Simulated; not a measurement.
# In2O3: energy landscapes, part 3 of 4

Aim: for In2O3, disturb the structure and relax it again.

DFT LDA, scalar-relativistic, plane waves, PAW. The steps go on from the part before.

### 6 A further run, with the input changed

Input file input.yaml:

```yaml
crystal:
  lattice:
    - [2.7310172171, 1.5767386609, 4.7888246286]
    - [-2.7310311543, 1.5767337635, 4.7888341851]
    - [-1.12099e-05, -3.1534550202, 4.7888236789]
  atoms:
    - { symbol: In, position: [0.3576986281, 0.3577030997, 0.35769703] }
    - { symbol: In, position: [0.142300178, 0.1423009192, 0.1423048062] }
    - { symbol: In, position: [0.6423044578, 0.6422986524, 0.6423035714] }
    - { symbol: In, position: [0.8576996714, 0.8577003305, 0.8576946364] }
    - { symbol: O, position: [0.5455220526, 0.9544764872, 0.2499989637] }
    - { symbol: O, position: [0.2499991867, 0.5455163527, 0.9544802836] }
    - { symbol: O, position: [0.9544841667, 0.2499993227, 0.5455194782] }
    - { symbol: O, position: [0.4544771211, 0.0455211199, 0.7500004785] }
    - { symbol: O, position: [0.7500016271, 0.4544824271, 0.0455185305] }
    - { symbol: O, position: [0.0455129106, 0.7500012883, 0.4544822216] }
basis:
  ecutwfc: 420
  ecutrho_ratio: 0
kpoints:
  mp_grid: { grid: [6, 6, 6] }
hamiltonian:
  xc: lda
scf:
  occupations: { method: gaussian, width: 0.05 }
  max_iter: 50
output:
  forces: true
  eigenvalues: true
  stress: true
```

Command:

```
> dft run input.yaml --threads 2 --pin off --max-ram 5120MiB --backend cpu --events-out ev --progress --plain --runs-dir out
```

The program printed:

```text
Error: invalid value for `basis.ecutrho_ratio`: must be in [1, 1024]; got 0
```

Run time: 0.09 s. Hardware: 2 threads of Intel Xeon 6975P-C (Granite Rapids), shared host; peak memory 0.093 GiB.

### 7 Why it ended so

Nothing was computed: the input was turned down at the start. The line that matters: «invalid value for `basis.ecutrho_ratio`: must be in [1, 1024]; got 0»

In the input, basis.ecutrho_ratio is 0. A value lies outside the range that the key allows.

Fix: delete basis.ecutrho_ratio (the default then holds).

### 8 The disturbance

All atoms moved at random, sigma 0.1 Å a component, cell strained at random, sigma 0.06. Displacements in the unstrained cell, with the mean shift removed:

```csv
atom,ux (Å),uy (Å),uz (Å)
In1,-0.104,-0.093,-0.081
In2,-0.016,0.094,-0.129
In3,-0.261,0.008,-0.007
In4,0.054,-0.070,-0.104
O5,-0.016,0.093,0.058
O6,0.069,-0.069,0.153
O7,0.010,0.079,0.129
O8,0.212,-0.182,0.080
O9,0.128,0.104,-0.016
O10,-0.076,0.035,-0.083
```

Strain (xx, yy, zz, yz, xz, xy; engineering shear): (0.0679, 0.0325, 0.0451, -0.0936, 0.0691, -0.0146).

### 9 Single point of the disturbed structure

Input file input.yaml:

```yaml
crystal:
  lattice:
    - [3.0702727606, 1.383895271, 5.0275485187]
    - [-2.7621652322, 1.423694645, 4.8388169319]
    - [0.1885210332, -3.4801974882, 5.1545458531]
  atoms:
    - { symbol: In, position: [0.3232032152, 0.3613011147, 0.3716972058] }
    - { symbol: In, position: [0.1404112961, 0.1462534119, 0.1134101551] }
    - { symbol: In, position: [0.594997651, 0.6904092595, 0.6400179509] }
    - { symbol: In, position: [0.8528565439, 0.8331840926, 0.865242948] }
    - { symbol: O, position: [0.5564594223, 0.9712756383, 0.2342832543] }
    - { symbol: O, position: [0.2659880687, 0.5362232334, 0.9796415982] }
    - { symbol: O, position: [0.9737063267, 0.2655006348, 0.5378071982] }
    - { symbol: O, position: [0.4795032208, -0.0069361108, 0.7941546378] }
    - { symbol: O, position: [0.7833205681, 0.4409179963, 0.0225163149] }
    - { symbol: O, position: [0.0295536871, 0.7618707293, 0.4412287368] }
basis:
  ecutwfc: 420
kpoints:
  mp_grid: { grid: [6, 6, 6] }
hamiltonian:
  xc: lda
scf:
  occupations: { method: gaussian, width: 0.05 }
output:
  forces: true
  stress: true
  eigenvalues: true
  write_density: true
  write_potential: true
  elf: true
  volumetric_format: npy
```

Command:

```
> dft run input.yaml --threads 2 --pin off --max-ram 5120MiB --backend cpu --events-out ev --progress --plain --runs-dir out
```

The program printed:

```text
Warning: RAYON_NUM_THREADS=2 ignored (pool sized by the plan → 2); use --threads N
[... 7 set-up lines as earlier in the session ...]
Crystal: 10 atoms, lattice volume = 142.180 Å³
Basis set: ecut = 420 eV, 2801 PW (Γ)
Bands: 54, of which v1, the nominal top of the filled ones, is band 44 counted from 1 (43 counted from 0)
[... 1 set-up line as earlier in the session ...]
Space group: P1 (ITA 1), of the structure as read, at distance tolerance 5.2e-5 Å
k-points: 112 of 216 (time reversal used)
[... 10 set-up lines as earlier in the session ...]
SCF iter   1: F=—  HF=-25158.635045 eV  |F-HF|=—  |Δ(HF+E_count)|=         —  Δρ=2.03e-2  dr2=5.32e-1  ethr=1.77e-3  ⟨swp⟩=6.0  Hψ=23182  notcnv=0  defer=60
preconditioner: auto → Resta (q_TF=auto, 2.519 Å⁻¹)  ε∞=4.8  [insulator: Δε(μ)=0.115 eV  Ē_g=15.009 eV  σ=0.050 eV  W_gap=0.86  n_scr=38 (ndim 8)  ℏωp=29.2 eV  f_vac=0.038  D(μ)=0.14/eV (n_scr^D=0)  ε∞_Penn≈4.8]
SCF iter   2: F=—  HF=-25158.502555 eV  |F-HF|=—  |Δ(HF+E_count)|=   1.32e-1  Δρ=6.13e-3  dr2=2.40e-2  ethr=6.05e-4  ⟨swp⟩=2.0  Hψ=9106  notcnv=0  defer=664
SCF iter   3: F=—  HF=-25158.495187 eV  |F-HF|=—  |Δ(HF+E_count)|=   7.37e-3  Δρ=2.31e-3  dr2=5.10e-3  ethr=2.73e-5  ⟨swp⟩=2.1  Hψ=10240  notcnv=0  defer=664
SCF iter   4: F=—  HF=-25158.493990 eV  |F-HF|=—  |Δ(HF+E_count)|=   1.20e-3  Δρ=1.35e-3  dr2=2.25e-3  ethr=5.79e-6  ⟨swp⟩=2.5  Hψ=8780  notcnv=0  defer=664
SCF iter   5: F=—  HF=-25158.493493 eV  |F-HF|=—  |Δ(HF+E_count)|=   4.97e-4  Δρ=3.34e-4  dr2=1.31e-4  ethr=2.56e-6  ⟨swp⟩=2.0  Hψ=7173  notcnv=0  defer=664
SCF iter   6: F=—  HF=-25158.493477 eV  |F-HF|=—  |Δ(HF+E_count)|=   1.66e-5  Δρ=9.94e-5  dr2=1.30e-5  ethr=1.49e-7  ⟨swp⟩=2.6  Hψ=9434  notcnv=0  defer=664
SCF iter   7: F=—  HF=-25158.493606 eV  |F-HF|=—  |Δ(HF+E_count)|=   1.30e-4  Δρ=6.14e-5  dr2=5.20e-6  ethr=1.47e-8  ⟨swp⟩=2.0  Hψ=10310  notcnv=0  defer=664
SCF iter   8: F=—  HF=-25158.493606 eV  |F-HF|=—  |Δ(HF+E_count)|=   1.95e-7  Δρ=1.11e-5  dr2=2.24e-7  ethr=5.90e-9  ⟨swp⟩=2.0  Hψ=7029  notcnv=0  defer=664
SCF iter   9: F=—  HF=-25158.493606 eV  |F-HF|=—  |Δ(HF+E_count)|=   4.89e-8  Δρ=1.26e-5  dr2=2.22e-7  ethr=1.14e-10  ⟨swp⟩=14.0  Hψ=45526  notcnv=0
SCF iter  10: F=-25158.493606 eV  HF=-25158.493606 eV  |F-HF|=4.94e-9  |Δ(HF+E_count)|=   3.33e-8  Δρ=3.13e-6  dr2=1.51e-8  ethr=1.14e-10  ⟨swp⟩=6.0  Hψ=37743  notcnv=0
SCF 1 converged in 10 iterations: F = -25158.493606 eV  dr2 = 1.51e-8
SCF converged after 10 iterations
Free energy (F): -25158.493606 eV
Harris-Foulkes:  -25158.493606 eV  (|F-HF|=4.94e-9)
Internal energy: -25158.493606 eV  (E = F + TS)
E sigma→0 (E₀):  -25158.493606 eV
Entropy (-TS):   -0.000000 eV (-0.000 meV/atom)
Fermi energy:    7.198867 eV
--- Per-component energies (eV) ---
  E_band       = -134.620413
  E_kinetic    = 2012.172208
  E_local      = -6425.468305  (includes V_loc(G=0)·N_el)
  E_nonlocal   = 1793.863264
  E_hartree    = 2448.741984
  E_xc         = -1277.005832
  E_vxc        = -949.623199  (∫ρ·V_xc dr)
  E_paw        = -16963.060722  (= ΣΔE_a)
  E_vpaw       = -1463.066070  (= ΣTr[D̂ρ^β])
  E_aug_tail   = 0.014681  (compensation charges beyond the density's cutoff)
  E_ewald      = -6749.470560
  E_core_change = 1.719675  (= ΣΔE_core)
  E_smearing   = -0.000000  (= −TS)
  E_closure    = 0.000000  (closes the sum)
  Σ components = -25158.493606   (vs F -25158.493606, Δ=0.00e0)
--- Forces (eV/Å), atoms counted from 1 ---
  atom   1  In     0.71437803     2.06331655     0.55879580
  atom   2  In    -0.12319582    -0.94068192     1.10148147
  atom   3  In     2.28559827     1.31187963    -0.56833719
  atom   4  In    -0.63132770     0.86698546     1.25352788
  atom   5  O      0.33305589    -0.92633864     0.13547862
  atom   6  O     -0.75308834    -0.03057365    -1.48461647
  atom   7  O     -0.48815760    -2.17233224    -1.95401980
  atom   8  O     -1.41879429     0.93133077     0.19051818
  atom   9  O      0.00936022    -1.04015708     0.07664291
  atom  10  O      0.07215714    -0.06343976     0.69050908
  max |Σ_I F_I| component: 1.95e-5 eV/Å
--- Stress (GPa, compression-positive) ---
      -13.680855       0.108743      -2.091674
        0.108743     -11.749016       4.271455
       -2.091674       4.271454      -8.515088
  P = ⅓ Tr σ = -11.3150 GPa (-113.150 kbar)
--- Band table (eV; the first three rows and the last of 112) ---
  k-point 0: bands = ["-10.1670", "-9.6102", "-9.2985", "-9.1749", "-8.9271", "-8.7247", "-5.4752", "-5.4392", "-5.3958", "-5.3425", "-5.3085", "-5.2484", "-5.2379", "-5.1984", "-5.1902", "-5.1769", "-5.1459", "-5.1184", "-5.0840", "-5.0368", "-4.9933", "-4.9083", "-4.8043", "-4.5611", "-4.2492", "-3.9842", "1.4758", "1.7758", "2.9572", "3.4482", "3.6890", "4.2556", "4.4495", "4.7710", "5.0610", "6.0032", "6.1381", "6.3253", "6.4205", "6.6242", "6.7153", "6.8418", "6.9467", "6.9925", "7.3333", "11.1491", "11.8771", "12.5737", "14.2964", "15.1423", "15.4799", "15.6212", "15.7413", "16.0882"]
  k-point 1: bands = ["-10.1272", "-9.6029", "-9.2996", "-9.1946", "-8.9461", "-8.7363", "-5.4727", "-5.4425", "-5.3847", "-5.3380", "-5.3193", "-5.2563", "-5.2324", "-5.2128", "-5.1729", "-5.1677", "-5.1438", "-5.1256", "-5.0846", "-5.0402", "-4.9948", "-4.8667", "-4.8042", "-4.5667", "-4.2849", "-4.0459", "1.5763", "1.7980", "2.9354", "3.3857", "3.7299", "4.2558", "4.5894", "5.0796", "5.2916", "5.4795", "5.9146", "6.1272", "6.3511", "6.4931", "6.6541", "6.8234", "6.8494", "6.9310", "8.2354", "11.3092", "11.8236", "12.3901", "14.1712", "14.8156", "15.1556", "15.4336", "16.0310", "16.2963"]
  k-point 2: bands = ["-10.0397", "-9.5738", "-9.3420", "-9.2141", "-8.9858", "-8.7599", "-5.4709", "-5.4453", "-5.3636", "-5.3350", "-5.3158", "-5.2680", "-5.2467", "-5.2223", "-5.1776", "-5.1674", "-5.1191", "-5.1036", "-5.0800", "-5.0439", "-5.0014", "-4.8678", "-4.7377", "-4.5568", "-4.3520", "-4.1980", "1.7212", "2.0516", "2.6539", "3.5201", "3.9104", "4.3530", "4.4782", "5.0925", "5.1859", "5.5896", "5.8151", "5.9365", "6.1845", "6.3063", "6.5461", "6.7419", "6.8585", "6.9611", "9.4110", "11.2188", "11.7940", "12.0277", "14.0335", "14.5417", "15.0091", "15.3062", "15.8592", "16.1352"]
  k-point 111: bands = ["-9.9889", "-9.5685", "-9.3635", "-9.1840", "-9.0494", "-8.7818", "-5.4381", "-5.4239", "-5.3823", "-5.3476", "-5.3432", "-5.3013", "-5.2614", "-5.2310", "-5.2039", "-5.1864", "-5.0963", "-5.0835", "-5.0660", "-5.0552", "-4.9634", "-4.9429", "-4.5777", "-4.5128", "-4.4349", "-4.2597", "1.9303", "2.3460", "3.1724", "3.3208", "4.0696", "4.1349", "4.3723", "4.7580", "5.1144", "5.3501", "5.7386", "5.8360", "5.9390", "6.1817", "6.5853", "6.7191", "6.8523", "6.9855", "9.9661", "10.3198", "12.3015", "12.5813", "14.1437", "14.8059", "14.9287", "15.1835", "15.6596", "15.9700"]
```

Run time: 31 s. Hardware: 2 threads of Intel Xeon 6975P-C (Granite Rapids), shared host; peak memory 0.85 GiB.

Density in a lattice plane of the grid's cell (edges 6.05 and 6.22 Å, at 0.971 of the third edge), which holds O.

Ten even steps from ' ' (0.02 e/Å³) to '@' (7.21 e/Å³):
```
                  ....                          
                ..::----::        ........      
                ..--**%%**--..    ..::--::..    
                  ..++%%@@**::..    ..----::..  
                    ..==####==..      ..::::..  
                      ..::--::..          ....  
                          ....                  
                                                
                                                
                                                
                                                
                                                
                    ..::::....                  
                    ..==****--..                
      ..            ..--##@@%%==..              
      ......          ..==##@@**--              
        ......          ..::====--..            
                            ......              
                                                
                                                
```
Columns run along the first of these edges and rows up along the second, over one cell in 24 and 20 even steps from the bottom left corner. Atoms in the plane (fractional): O at (0.56, 0.23), O at (0.48, 0.79).

ELF in the same plane.

Values, 12 rows by 12 columns:
```
0.06 0.02 0.05 0.33 0.75 0.80 0.70 0.20 0.19 0.22 0.22 0.13
0.13 0.05 0.02 0.18 0.71 0.70 0.58 0.76 0.17 0.21 0.17 0.22
0.15 0.12 0.04 0.05 0.35 0.79 0.63 0.80 0.46 0.19 0.21 0.22
0.14 0.17 0.08 0.04 0.09 0.31 0.67 0.76 0.56 0.12 0.15 0.18
0.11 0.14 0.10 0.04 0.07 0.11 0.16 0.27 0.22 0.06 0.07 0.09
0.11 0.07 0.05 0.04 0.10 0.15 0.12 0.10 0.07 0.05 0.17 0.25
0.40 0.15 0.06 0.06 0.30 0.55 0.49 0.23 0.08 0.06 0.26 0.48
0.39 0.19 0.12 0.08 0.42 0.80 0.76 0.75 0.36 0.05 0.12 0.40
0.21 0.17 0.20 0.16 0.18 0.81 0.63 0.50 0.79 0.28 0.03 0.14
0.12 0.17 0.22 0.24 0.14 0.32 0.80 0.68 0.82 0.63 0.10 0.03
0.04 0.12 0.19 0.21 0.16 0.09 0.26 0.63 0.72 0.58 0.21 0.03
0.02 0.04 0.11 0.16 0.28 0.34 0.12 0.10 0.14 0.15 0.13 0.06
```
Columns run along the first of these edges and rows up along the second, over one cell in 12 and 12 even steps from the bottom left corner. Atoms in the plane (fractional): O at (0.56, 0.23), O at (0.48, 0.79).

Both are smooth fields of the valence electrons: close to the nuclei they are not physical.

The highest ELF values outside the cores: 0.86 in the shell around O, 0.6 Å from O; 0.85 beside O, off the lines to its neighbours, 0.6 Å from O.

[end of part 3 of 4]
